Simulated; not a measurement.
# K3ScF6: a K vacancy, part 2 of 4

Aim: put a K vacancy into a supercell of K3ScF6, relax it, and see where its spin, its levels and any extra charge sit.

DFT PBE, scalar-relativistic, plane waves, PAW. The steps go on from the part before.

### 3 Relaxing the defect cell

Atoms within 3.2 Å of the site are nudged at random by about 0.03 Å and given small starting moments, so that symmetry and spin can break.

Contents of input.yaml:

```yaml
crystal:
  lattice:
    - [8.953266, 0.0, 0.0]
    - [0.0, 8.953266, 0.0]
    - [0.0, 0.0, 8.953266]
  atoms:
    - { symbol: K, position: [0.25, 0.25, 0.75] }
    - { symbol: K, position: [0.25, 0.75, 0.25] }
    - { symbol: K, position: [0.75, 0.25, 0.25] }
    - { symbol: K, position: [0.25, 0.25, 0.25] }
    - { symbol: K, position: [0.75, 0.75, 0.25] }
    - { symbol: K, position: [0.75, 0.25, 0.75] }
    - { symbol: K, position: [0.25, 0.75, 0.75] }
    - { symbol: K, position: [0.5, 0.5, 0.5] }
    - { symbol: K, position: [0.0, 0.0, 0.5] }
    - { symbol: K, position: [0.0, 0.5, 0.0] }
    - { symbol: K, position: [0.5, 0.0, 0.0] }
    - { symbol: Sc, position: [0.0, 0.0, 0.0] }
    - { symbol: Sc, position: [0.5, 0.5, 0.0] }
    - { symbol: Sc, position: [0.5, 0.0, 0.5] }
    - { symbol: Sc, position: [0.0, 0.5, 0.5] }
    - { symbol: F, position: [0.22457, 0.5, 0.5] }
    - { symbol: F, position: [0.7256260447, -0.0026037875, 0.4995525721], spin: 0.5 }
    - { symbol: F, position: [0.7237083274, 0.4955896506, -0.0072740323], spin: 0.5 }
    - { symbol: F, position: [0.22457, 1.0, 1.0] }
    - { symbol: F, position: [0.5, 0.5, 0.22457] }
    - { symbol: F, position: [1.0, 1.0, 0.22457] }
    - { symbol: F, position: [-0.00225876, 0.5028885345, 0.7238113291], spin: 0.5 }
    - { symbol: F, position: [0.4968985254, 0.0039973911, 0.7224898381], spin: 0.5 }
    - { symbol: F, position: [0.7713562056, 0.4938352586, 0.5026370281], spin: 0.5 }
    - { symbol: F, position: [0.27543, 1.0, 0.5] }
    - { symbol: F, position: [0.27543, 0.5, 1.0] }
    - { symbol: F, position: [0.7787511329, 0.0012834673, -0.005267944], spin: 0.5 }
    - { symbol: F, position: [0.5, 0.22457, 0.5] }
    - { symbol: F, position: [0.0004866021, 0.7275282335, 0.4991355491], spin: 0.5 }
    - { symbol: F, position: [1.0, 0.22457, 1.0] }
    - { symbol: F, position: [0.4933713775, 0.724951942, -0.0026558498], spin: 0.5 }
    - { symbol: F, position: [0.4998962566, 0.7785243994, 0.492966393], spin: 0.5 }
    - { symbol: F, position: [1.0, 0.27543, 0.5] }
    - { symbol: F, position: [0.0008897537, 0.7702266681, 0.0001036531], spin: 0.5 }
    - { symbol: F, position: [0.5, 0.27543, 1.0] }
    - { symbol: F, position: [0.4995412044, 0.5032493434, 0.7807524564], spin: 0.5 }
    - { symbol: F, position: [0.0035607163, 0.0049679994, 0.7724669013], spin: 0.5 }
    - { symbol: F, position: [1.0, 0.5, 0.27543] }
    - { symbol: F, position: [0.5, 1.0, 0.27543] }
magnetization:
  spin_polarized: true
basis:
  ecutwfc: 420
  fft_grid_basis: typed
kpoints:
  mp_grid: { grid: [2, 2, 2] }
hamiltonian:
  xc: pbe
scf:
  occupations: { method: gaussian, width: 0.05 }
output:
  forces: true
  stress: false
  eigenvalues: false
  bader: false
  write_density: false
  volumetric_format: npy
  populations: true
relax:
  adjacent_minimum: "off"
  max_steps: 30
  f_tol: 0.05
```

Run with:

```sh
$ dft run input.yaml --threads 4 --pin off --max-ram 10240MiB --backend cpu --events-out ev --progress --plain --runs-dir out
```

What it wrote:

```text
settings of this run that can trade accuracy for cost: output.eigenvalues: false. Do not mix this run's numbers with those of runs without the same settings; the input reference describes each key
Warning: RAYON_NUM_THREADS=4 ignored (pool sized by the plan → 4); use --threads N
Engine: dft, aarch64-unknown-linux-gnu
[... 5 set-up lines as earlier in the session ...]
  parameter kappa = 0.804
  parameter beta = 0.06672455060314922
  exchange = pbe_x(kappa = kappa, mu = beta*pi^2/3)
  correlation = pbe_c(beta = beta)
Crystal: 39 atoms, lattice volume = 717.703 Å³
Basis set: ecut = 420 eV, 13949 PW (Γ), exchange–correlation on 120×120×120 points (8 copies of the dense FFT grid, shifted against one another)
Bands: 198, of which v1, the nominal top of the filled ones, is band 156 counted from 1 (155 counted from 0)
Symmetry: 1 space group operations
Space group: P1 (ITA 1), of the structure as read, at distance tolerance 9.0e-5 Å
Magnetic group: BNS 1.1 (UNI 1), of the structure as read, at distance tolerance 9.0e-5 Å
k-points: 8
Non-local potential: K, projectors of the file, l = 0: 3, l = 1: 2, l = 2: 2
Non-local potential: Sc, projectors of the file, l = 0: 3, l = 1: 2, l = 2: 3, l = 3: 1
Non-local potential: F, projectors of the file, l = 0: 2, l = 1: 2, l = 2: 1
PAW form: soft (Blöchl's): semilocal exchange-correlation on the pseudo side does not see the compensation charge
PAW one-centre angular grid: K, 110 points (default); XC on 64 Gauss nodes
PAW one-centre angular grid: Sc, 590 points (default); XC on 64 Gauss nodes
PAW one-centre angular grid: F, 110 points (default); XC on 64 Gauss nodes
Initial density: superposition of atomic densities (chi_scale 0.1, normalization cell, long waves kept (reshape's long-wave potential 0.42 eV rms))
Starting moments: Σ|m| = 6 μB on 12 of 39 sites
Initial wavefunctions: pseudopotential atomic-orbital guess
Functional: x = pbe(κ = 0.804, μ = 0.2195149727645171), c = pbe(β = 0.06672455060314922)
SCF iter   1: F=—  HF=-44957.229567 eV  |F-HF|=—  |Δ(HF+E_count)|=         —  Δρ=8.13e-2 (↑8.13e-2 ↓6.32e-2)  dr2=1.41e2  dr2_m=1.63e0  M=1.000 μB ∫|m|=2.598 μB  β_m=0.30  ethr=3.10e-3  ⟨swp⟩=7.5  Hψ=13538  notcnv=0  defer=157
Mixer restart at iter 1: flushing history
preconditioner: auto → Kerker (q_TF=auto, 2.373 Å⁻¹)  [metal: Δε(μ)=0.004 eV  Ē_g=13.656 eV  σ=0.050 eV  W_gap=0.05  n_scr=170 (ndim 8)  ℏωp=22.2 eV  f_vac=0.043  D(μ)=30.94/eV (n_scr^D=250)]
spin=Collinear: Kerker preconditioning applied to the charge; magnetization (m = ρ↑ − ρ↓) channel mixes plain (no charge-response kernel on spin).
SCF iter   2: F=—  HF=-44922.644546 eV  |F-HF|=—  |Δ(HF+E_count)|=    3.46e1  Δρ=3.43e-2 (↑3.43e-2 ↓2.43e-2)  dr2=3.36e1  dr2_m=1.02e0  M=1.000 μB ∫|m|=1.938 μB  β_m=0.39  ethr=3.10e-3  ⟨swp⟩=3.0  Hψ=6392  notcnv=0  defer=538
SCF iter   3: F=—  HF=-44916.688883 eV  |F-HF|=—  |Δ(HF+E_count)|=    5.96e0  Δρ=1.56e-2 (↑1.34e-2 ↓1.56e-2)  dr2=1.07e1  dr2_m=3.46e-1  M=1.000 μB ∫|m|=1.436 μB  β_m=0.70  ethr=3.10e-3  ⟨swp⟩=3.0  Hψ=5842  notcnv=0  defer=538
SCF iter   4: F=—  HF=-44917.860754 eV  |F-HF|=—  |Δ(HF+E_count)|=    1.17e0  Δρ=7.33e-3 (↑7.33e-3 ↓6.97e-3)  dr2=2.57e0  dr2_m=1.93e-3  M=1.000 μB ∫|m|=1.087 μB  β_m=0.74  ethr=3.10e-3  ⟨swp⟩=2.9  Hψ=6234  notcnv=0  defer=533
SCF iter   5: F=—  HF=-44917.455535 eV  |F-HF|=—  |Δ(HF+E_count)|=   4.05e-1  Δρ=3.65e-3 (↑3.24e-3 ↓3.65e-3)  dr2=9.71e-1  dr2_m=3.75e-3  M=0.998 μB ∫|m|=1.070 μB  β_m=0.83  ethr=8.28e-4  ⟨swp⟩=3.9  Hψ=4892  notcnv=0  defer=534
SCF iter   6: F=—  HF=-44917.269186 eV  |F-HF|=—  |Δ(HF+E_count)|=   1.86e-1  Δρ=1.98e-3 (↑1.43e-3 ↓1.98e-3)  dr2=3.42e-1  dr2_m=1.77e-3  M=0.999 μB ∫|m|=1.072 μB  β_m=0.91  ethr=3.12e-4  ⟨swp⟩=4.9  Hψ=5505  notcnv=0  defer=516
SCF iter   7: F=—  HF=-44917.258372 eV  |F-HF|=—  |Δ(HF+E_count)|=         —  Δρ=1.04e-3 (↑9.43e-4 ↓1.04e-3)  dr2=1.78e-1  dr2_m=1.43e-4  M=0.999 μB ∫|m|=1.080 μB  β_m=0.91  ethr=1.10e-4  ⟨swp⟩=2.0  Hψ=3386  notcnv=0  defer=514
Mixer restart at iter 7: flushing history
SCF iter   8: F=—  HF=-44917.256251 eV  |F-HF|=—  |Δ(HF+E_count)|=   2.12e-3  Δρ=8.11e-4 (↑7.96e-4 ↓8.11e-4)  dr2=1.32e-1  dr2_m=8.38e-5  M=0.999 μB ∫|m|=1.083 μB  β_m=0.81  ethr=5.71e-5  ⟨swp⟩=2.0  Hψ=3249  notcnv=0  defer=514
SCF iter   9: F=—  HF=-44917.256780 eV  |F-HF|=—  |Δ(HF+E_count)|=   5.28e-4  Δρ=1.26e-3 (↑1.04e-3 ↓1.26e-3)  dr2=8.85e-2  dr2_m=5.19e-4  M=0.998 μB ∫|m|=1.083 μB  β_m=0.29  ethr=4.25e-5  ⟨swp⟩=2.0  Hψ=4250  notcnv=0  defer=514
SCF iter  10: F=—  HF=-44917.251600 eV  |F-HF|=—  |Δ(HF+E_count)|=   5.18e-3  Δρ=5.36e-4 (↑5.36e-4 ↓5.36e-4)  dr2=4.72e-2  dr2_m=1.52e-4  M=0.998 μB ∫|m|=1.084 μB  β_m=0.58  ethr=2.85e-5  ⟨swp⟩=1.2  Hψ=3226  notcnv=0  defer=514
SCF iter  11: F=—  HF=-44917.247601 eV  |F-HF|=—  |Δ(HF+E_count)|=   4.00e-3  Δρ=3.48e-4 (↑2.60e-4 ↓3.48e-4)  dr2=5.83e-3  dr2_m=1.55e-4  M=0.995 μB ∫|m|=1.085 μB  β_m=0.75  ethr=1.52e-5  ⟨swp⟩=2.0  Hψ=4565  notcnv=0  defer=514
SCF iter  12: F=—  HF=-44917.246965 eV  |F-HF|=—  |Δ(HF+E_count)|=   6.36e-4  Δρ=2.10e-4 (↑1.36e-4 ↓2.10e-4)  dr2=1.07e-3  dr2_m=7.68e-5  M=0.994 μB ∫|m|=1.083 μB  β_m=0.87  ethr=1.87e-6  ⟨swp⟩=2.2  Hψ=4471  notcnv=0  defer=511
SCF iter  13: F=—  HF=-44917.247027 eV  |F-HF|=—  |Δ(HF+E_count)|=   6.22e-5  Δρ=1.88e-4 (↑1.10e-4 ↓1.88e-4)  dr2=7.19e-4  dr2_m=2.64e-5  M=0.995 μB ∫|m|=1.083 μB  β_m=0.85  ethr=3.45e-7  ⟨swp⟩=2.2  Hψ=5101  notcnv=0  defer=511
SCF iter  14: F=—  HF=-44917.246934 eV  |F-HF|=—  |Δ(HF+E_count)|=   9.39e-5  Δρ=8.61e-5 (↑6.24e-5 ↓8.61e-5)  dr2=2.55e-4  dr2_m=5.81e-6  M=0.995 μB ∫|m|=1.083 μB  β_m=0.87  ethr=2.31e-7  ⟨swp⟩=3.2  Hψ=5450  notcnv=0  defer=496
SCF iter  15: F=—  HF=-44917.246901 eV  |F-HF|=—  |Δ(HF+E_count)|=   3.29e-5  Δρ=7.50e-5 (↑2.95e-5 ↓7.50e-5)  dr2=1.11e-4  dr2_m=9.24e-6  M=0.995 μB ∫|m|=1.083 μB  β_m=0.93  ethr=8.21e-8  ⟨swp⟩=2.1  Hψ=4151  notcnv=0  defer=496
SCF iter  16: F=—  HF=-44917.246892 eV  |F-HF|=—  |Δ(HF+E_count)|=   8.94e-6  Δρ=5.96e-5 (↑4.63e-5 ↓5.96e-5)  dr2=9.01e-5  dr2_m=2.04e-6  M=0.995 μB ∫|m|=1.083 μB  β_m=0.84  ethr=3.58e-8  ⟨swp⟩=2.1  Hψ=5183  notcnv=0  defer=496
SCF iter  17: F=—  HF=-44917.246865 eV  |F-HF|=—  |Δ(HF+E_count)|=   2.68e-5  Δρ=3.48e-5 (↑2.45e-5 ↓3.48e-5)  dr2=3.71e-5  dr2_m=1.05e-6  M=0.995 μB ∫|m|=1.083 μB  β_m=0.83  ethr=2.90e-8  ⟨swp⟩=2.0  Hψ=5075  notcnv=0  defer=496
SCF iter  18: F=—  HF=-44917.246851 eV  |F-HF|=—  |Δ(HF+E_count)|=   1.36e-5  Δρ=4.97e-5 (↑1.41e-5 ↓4.97e-5)  dr2=2.90e-5  dr2_m=4.27e-6  M=0.994 μB ∫|m|=1.083 μB  β_m=0.87  ethr=1.19e-8  ⟨swp⟩=1.0  Hψ=8337  notcnv=0
SCF iter  19: F=—  HF=-44917.246847 eV  |F-HF|=—  |Δ(HF+E_count)|=   3.85e-6  Δρ=4.79e-5 (↑1.13e-5 ↓4.79e-5)  dr2=2.39e-5  dr2_m=3.37e-6  M=0.994 μB ∫|m|=1.083 μB  β_m=0.84  ethr=9.33e-9  ⟨swp⟩=3.0  Hψ=6455  notcnv=0
SCF iter  20: F=—  HF=-44917.246846 eV  |F-HF|=—  |Δ(HF+E_count)|=   1.53e-6  Δρ=3.01e-5 (↑7.07e-6 ↓3.01e-5)  dr2=1.04e-5  dr2_m=1.18e-6  M=0.994 μB ∫|m|=1.083 μB  β_m=0.78  ethr=7.68e-9  ⟨swp⟩=3.0  Hψ=5856  notcnv=0
SCF iter  21: F=—  HF=-44917.246845 eV  |F-HF|=—  |Δ(HF+E_count)|=   6.09e-7  Δρ=1.70e-5 (↑3.71e-6 ↓1.70e-5)  dr2=3.38e-6  dr2_m=4.09e-7  M=0.995 μB ∫|m|=1.083 μB  β_m=0.89  ethr=3.35e-9  ⟨swp⟩=2.0  Hψ=5332  notcnv=0
SCF iter  22: F=-44917.246845 eV  HF=-44917.246845 eV  |F-HF|=4.94e-7  |Δ(HF+E_count)|=   8.80e-8  Δρ=6.32e-6 (↑3.00e-6 ↓6.32e-6)  dr2=6.88e-7  dr2_m=3.99e-8  M=0.995 μB ∫|m|=1.083 μB  ethr=1.09e-9  ⟨swp⟩=2.0  Hψ=5393  notcnv=0
SCF 1 converged in 22 iterations: F = -44917.246845 eV  dr2 = 6.88e-7
relax step   1: F+E_penalty+E_count = -44917.24684469 eV  Δ(F+E_penalty+E_count) = +0.000e0 eV  max|allowed force component| = 6.451e-1 eV/Å  Δτ_max = 0.0000 Å  (22 SCF iters, dr2 threshold 6.25e-5 eV, accepted)
[... 32 lines left out ...]
relax step   2: F+E_penalty+E_count = -44917.86103700 eV  Δ(F+E_penalty+E_count) = -6.142e-1 eV  max|allowed force component| = 3.187e-1 eV/Å  Δτ_max = 0.1936 Å  (20 SCF iters, dr2 threshold 2.60e-5 eV, accepted)
[... 99 lines left out ...]
relax step   5: F+E_penalty+E_count = -44918.29724886 eV  Δ(F+E_penalty+E_count) = -2.016e-1 eV  max|allowed force component| = 2.905e-1 eV/Å  Δτ_max = 0.1960 Å  (22 SCF iters, dr2 threshold 1.24e-5 eV, accepted)
[... 151 lines left out ...]
relax step  10: F+E_penalty+E_count = -44919.17393807 eV  Δ(F+E_penalty+E_count) = -5.324e-2 eV  max|allowed force component| = 5.740e-2 eV/Å  Δτ_max = 0.2000 Å  (23 SCF iters, dr2 threshold 2.92e-6 eV, accepted)
[... 115 lines left out ...]
relax step  13: F+E_penalty+E_count = -44919.18990126 eV  Δ(F+E_penalty+E_count) = -5.650e-3 eV  max|allowed force component| = 1.031e-2 eV/Å  Δτ_max = 0.0406 Å  (30 SCF iters, accepted)
SCF converged after 30 iterations
Magnetization: 0.9937 μB (155.9969 up, 155.0031 down)
Absolute magnetization: 1.0729 μB (∫|ρ↑−ρ↓|, with the PAW one-centre terms)
Spin contamination: 0.0009 ħ² per cell (⟨S²⟩ above its minimum at these occupations)
Per-site moments (μB) at R_I (Å): [(0.0001088782074603395, 1.0945458042496896), (0.0007207689778827306, 1.0749409864705868), (0.00024353208548503265, 1.0973597391424152), (-0.00016050437468980756, 1.133192230834136), (-1.6560435166556744e-5, 1.107102255169167), (4.2738904282890704e-5, 1.081958476188065), (-9.301533870862993e-5, 1.115272046712015), (0.0002252630172848065, 1.0639294280716234), (0.0005146381859373311, 1.0426393412423989), (0.00026337083695901476, 1.050760576455438), (0.0002763803509999927, 1.0724180645839305), (-0.0026064062914421524, 0.834156771842521), (-0.002825087326970996, 0.8316751961992215), (-0.0029368841506260198, 0.8303774743510179), (-0.002915538212452563, 0.828075217664819), (0.07027550174371877, 0.8457523764092677), (0.033535909608736286, 0.8303774743510179), (0.02928620856689437, 0.8316751961992215), (0.06502422388792536, 0.8507253698748531), (0.0436522588097749, 0.8395741454587791), (0.02201677896005692, 0.8389622865446661), (0.013723660696249461, 0.835983585905387), (0.040898547744411186, 0.8352198771426325), (0.03738227045160678, 0.8341883219749145), (0.05064241628666797, 0.8372176410976405), (0.03163077794614893, 0.8403454651583264), (0.030660586043200967, 0.8350633831030913), (0.035288268462603974, 0.8491245609210146), (0.03585706234240163, 0.828075217664819), (0.03783341658709847, 0.8361073076450539), (0.034644068335866335, 0.8354552148701088), (0.02388686746523748, 0.8342311800645419), (0.055647614186712394, 0.8367273431467115), (0.04884415272824073, 0.834156771842521), (0.044446889589774066, 0.8482319016231138), (0.04953295175184437, 0.8356754639189622), (0.015510514659992699, 0.8345138827845594), (0.036476445394848504, 0.8454328027294041), (0.06175289406547631, 0.8467609967906881)]
Free energy (F): -44919.189901 eV
Harris-Foulkes:  -44919.189901 eV  (|F-HF|=3.49e-10)
Internal energy: -44919.140687 eV  (E = F + TS)
E sigma→0 (E₀):  -44919.165294 eV
Entropy (-TS):   -0.049214 eV (-1.262 meV/atom)
Fermi energy:    0.373682 eV
--- Per-component energies (eV) ---
  E_band       = -3048.660975
  E_kinetic    = 8811.471171
  E_local      = -27976.749418  (includes V_loc(G=0)·N_el)
  E_nonlocal   = 2208.143600
  E_hartree    = 10533.881548
  E_xc         = -3838.365235
  E_vxc        = -4808.789864  (∫ρ·V_xc dr)
  E_paw        = -17224.017603  (= ΣΔE_a)
  E_vpaw       = -2350.549175  (= ΣTr[D̂ρ^β])
  E_aug_tail   = 0.049585  (compensation charges beyond the density's cutoff)
  E_ewald      = -17433.554335
  E_smearing   = -0.049214  (= −TS)
  E_closure    = 0.000000  (closes the sum)
  Σ components = -44919.189901   (vs F -44919.189901, Δ=0.00e0)
--- Forces (eV/Å), atoms counted from 1 ---
  atom   1  K      0.00210970    -0.00046603     0.00052793
  atom   2  K     -0.00081479    -0.00125541    -0.00305429
  atom   3  K      0.00143008     0.00036419    -0.00032133
  atom   4  K     -0.00343013    -0.00038911    -0.00261168
  atom   5  K     -0.00316441     0.00129016    -0.00068037
  atom   6  K     -0.00092972     0.00155550     0.00076601
  atom   7  K      0.00229815    -0.00021010     0.00381948
  atom   8  K      0.00172267    -0.00136518     0.00191097
  atom   9  K      0.00064468     0.00070985    -0.00439318
  atom  10  K      0.00083530    -0.00039401     0.00142329
  atom  11  K      0.00064713    -0.00022561     0.00052724
  atom  12  Sc     0.00309757     0.00305402     0.01030520
  atom  13  Sc    -0.00295448    -0.00036334    -0.00347449
  atom  14  Sc     0.00187854     0.00184175     0.00172249
  atom  15  Sc    -0.00351834    -0.00944569    -0.00525367
  atom  16  F      0.00091339    -0.00104623     0.00070375
  atom  17  F      0.00297557     0.00162747    -0.00007343
  atom  18  F      0.00276191    -0.00249959     0.00367874
  atom  19  F      0.00048613     0.00115894    -0.00308020
  atom  20  F     -0.00210896    -0.00089358     0.00211807
  atom  21  F      0.00197337     0.00086669    -0.00190758
  atom  22  F     -0.00007744     0.00254026    -0.00100989
  atom  23  F     -0.00185268    -0.00017861     0.00147810
  atom  24  F      0.00251823     0.00093039     0.00022426
  atom  25  F     -0.00239420    -0.00033911    -0.00108916
  atom  26  F     -0.00001093     0.00200590    -0.00006163
  atom  27  F     -0.00026926     0.00249211    -0.00041567
  atom  28  F     -0.00030008     0.00091489    -0.00282123
  atom  29  F      0.00399131     0.00056893     0.00030408
  atom  30  F      0.00022818    -0.00306179    -0.00284116
  atom  31  F      0.00003558    -0.00019607     0.00211248
  atom  32  F     -0.00156567     0.00121837     0.00052359
  atom  33  F      0.00093198     0.00272628     0.00221305
  atom  34  F     -0.00471778    -0.00094543    -0.00019041
  atom  35  F     -0.00188766    -0.00195272     0.00173299
  atom  36  F      0.00009971     0.00031145     0.00014789
  atom  37  F     -0.00231710    -0.00178597    -0.00168033
  atom  38  F      0.00234308    -0.00131215     0.00044190
  atom  39  F     -0.00160826     0.00216904    -0.00171939
  max |Σ_I F_I| component: 2.04e-5 eV/Å
--- Relaxed structure (13 steps of the walk, 12 accepted, 0 SCFs on fresh bases) ---
  F+E_penalty+E_count = -44919.18990126 eV   max|allowed force component| = 1.031e-2 eV/Å
  atoms:
    - { symbol: K, position: [0.2366070476527705, 0.24984367342506172, 0.7483350588676189] }
    - { symbol: K, position: [0.2658045342279374, 0.7495292787644668, 0.25573087989006893] }
    - { symbol: K, position: [0.756906919919098, 0.24895541357530235, 0.24630173647618736] }
    - { symbol: K, position: [0.26605836287517387, 0.25083388491325714, 0.2558203286832132] }
    - { symbol: K, position: [0.7742418199154986, 0.7489737753066509, 0.24901630917069023] }
    - { symbol: K, position: [0.6986829384439748, 0.253014754662278, 0.7470755047629611] }
    - { symbol: K, position: [0.23425642634200336, 0.7497270794428483, 0.7860357050043304] }
    - { symbol: K, position: [0.5107004408349615, 0.5166554199918846, 0.5078326477370507] }
    - { symbol: K, position: [-0.010531463460918706, -0.005346774407553989, 0.5128301706404882] }
    - { symbol: K, position: [-0.011304298136511117, 0.49897228885962835, -0.013255092560279244] }
    - { symbol: K, position: [0.5131545393166967, -0.012780952172987541, -0.009529014251548876] }
    - { symbol: Sc, position: [0.00449937591947636, 0.007042734805915378, 0.00574847337450837] }
    - { symbol: Sc, position: [0.49399417715976346, 0.4948506655535368, 0.0075962332737449356] }
    - { symbol: Sc, position: [0.4925708478865574, 0.006340417159991491, 0.49235057303937124] }
    - { symbol: Sc, position: [0.00675832909010717, 0.4935389432092733, 0.4923703260632001] }
    - { symbol: F, position: [0.22522636596882312, 0.5179028496173139, 0.4281856444704648] }
    - { symbol: F, position: [0.7098045656796469, 0.05227963812963714, 0.527724582209069] }
    - { symbol: F, position: [0.7103590314136315, 0.4410095334308263, -0.023990686230980877] }
    - { symbol: F, position: [0.22352778915913424, 0.951401559500954, 1.0503656478928893] }
    - { symbol: F, position: [0.5158791534080437, 0.43326389997478715, 0.22532611324819413] }
    - { symbol: F, position: [0.942238441761189, 1.0075692551649282, 0.22421170939578233] }
    - { symbol: F, position: [0.07302955234334278, 0.5064728604730931, 0.7084211258473919] }
    - { symbol: F, position: [0.4442291308292065, -0.04700877004068242, 0.7067345273954178] }
    - { symbol: F, position: [0.7929994897114655, 0.4440184403908578, 0.545962881093926] }
    - { symbol: F, position: [0.2733845897732961, 0.9840047304923352, 0.4389933629648578] }
    - { symbol: F, position: [0.273787497462307, 0.5410543697743457, 1.0414697615392552] }
    - { symbol: F, position: [0.7930144355053035, 0.07163263502137385, -0.04143879650487176] }
    - { symbol: F, position: [0.4550581647048492, 0.2260041833587376, 0.5489297969155664] }
    - { symbol: F, position: [-0.016320601878871077, 0.7155292813716306, 0.4709239824477388] }
    - { symbol: F, position: [1.0711067456014594, 0.22290626331764243, 1.0205360199646412] }
    - { symbol: F, position: [0.5396562507915569, 0.7083313595855024, 0.06686958983815165] }
    - { symbol: F, position: [0.5310234311110051, 0.7934989378929788, 0.42721663812393945] }
    - { symbol: F, position: [1.0564903631024674, 0.27252591205895343, 0.4894921443378478] }
    - { symbol: F, position: [-0.03436446003509583, 0.7845599508862561, 0.007855050762900094] }
    - { symbol: F, position: [0.4474737225918935, 0.27619657334905134, 0.9549110138643979] }
    - { symbol: F, position: [0.45739275617994796, 0.5434702593398126, 0.789660880419755] }
    - { symbol: F, position: [0.06475026526915485, 0.003572723258824833, 0.7879988419601902] }
    - { symbol: F, position: [0.9381393891080797, 0.48437145600878934, 0.27417469980166687] }
    - { symbol: F, position: [0.521541319051575, 1.0697205949524984, 0.27392352227020433] }
--- Löwdin populations: 39 sites ---
  site symbol       q [e]    m [muB]
     0      K      8.1479    -0.0006
     1      K      8.1474    -0.0002
     2      K      8.1482    -0.0005
     3      K      8.1521    -0.0009
     4      K      8.1386    -0.0005
     5      K      8.1375    -0.0005
     6      K      8.1372    -0.0006
     7      K      8.1404    -0.0003
     8      K      8.1425     0.0000
     9      K      8.1417    -0.0001
    10      K      8.1400    -0.0003
    11     Sc      9.6050    -0.0075
    12     Sc      9.6052    -0.0082
    13     Sc      9.6028    -0.0085
    14     Sc      9.6035    -0.0085
    15      F      7.5724     0.0769
    16      F      7.5814     0.0370
    17      F      7.5867     0.0323
    18      F      7.5807     0.0712
    19      F      7.5831     0.0480
    20      F      7.5983     0.0242
    21      F      7.6041     0.0150
    22      F      7.5794     0.0450
    23      F      7.5827     0.0411
    24      F      7.5750     0.0558
    25      F      7.5925     0.0349
    26      F      7.5885     0.0337
    27      F      7.6000     0.0388
    28      F      7.5776     0.0394
    29      F      7.5838     0.0415
    30      F      7.5857     0.0381
    31      F      7.5925     0.0263
    32      F      7.5722     0.0612
    33      F      7.5739     0.0539
    34      F      7.5920     0.0488
    35      F      7.5749     0.0547
    36      F      7.6017     0.0171
    37      F      7.5963     0.0400
    38      F      7.5788     0.0676
  spilling = 0.003074 (of n_electrons = 311.000000)
settings of this run that can trade accuracy for cost: output.eigenvalues: false. Do not mix this run's numbers with those of runs without the same settings; the input reference describes each key
```

It took 29 min on 4 threads of Arm Neoverse V1, shared host; peak memory 3.6 GiB.

| step | energy from step 1 (eV) | largest force component (eV/Å) |
| --- | --- | --- |
| 1 | 0.000 | 0.645 |
| 2 | -0.614 | 0.319 |
| 3 | -0.744 | 0.211 |
| 4 | -0.849 | 0.168 |
| 5 | -1.050 | 0.291 |
| 6 | -1.429 | 0.366 |
| 7 | -1.699 | 0.254 |
| 8 | -1.801 | 0.149 |
| 9 | -1.874 | 0.093 |
| 10 | -1.927 | 0.057 |
| 11 | -1.937 | 0.064 |
| 12 | -1.932 | 0.062 |
| 13 | -1.943 | 0.010 |

[end of part 2 of 4]
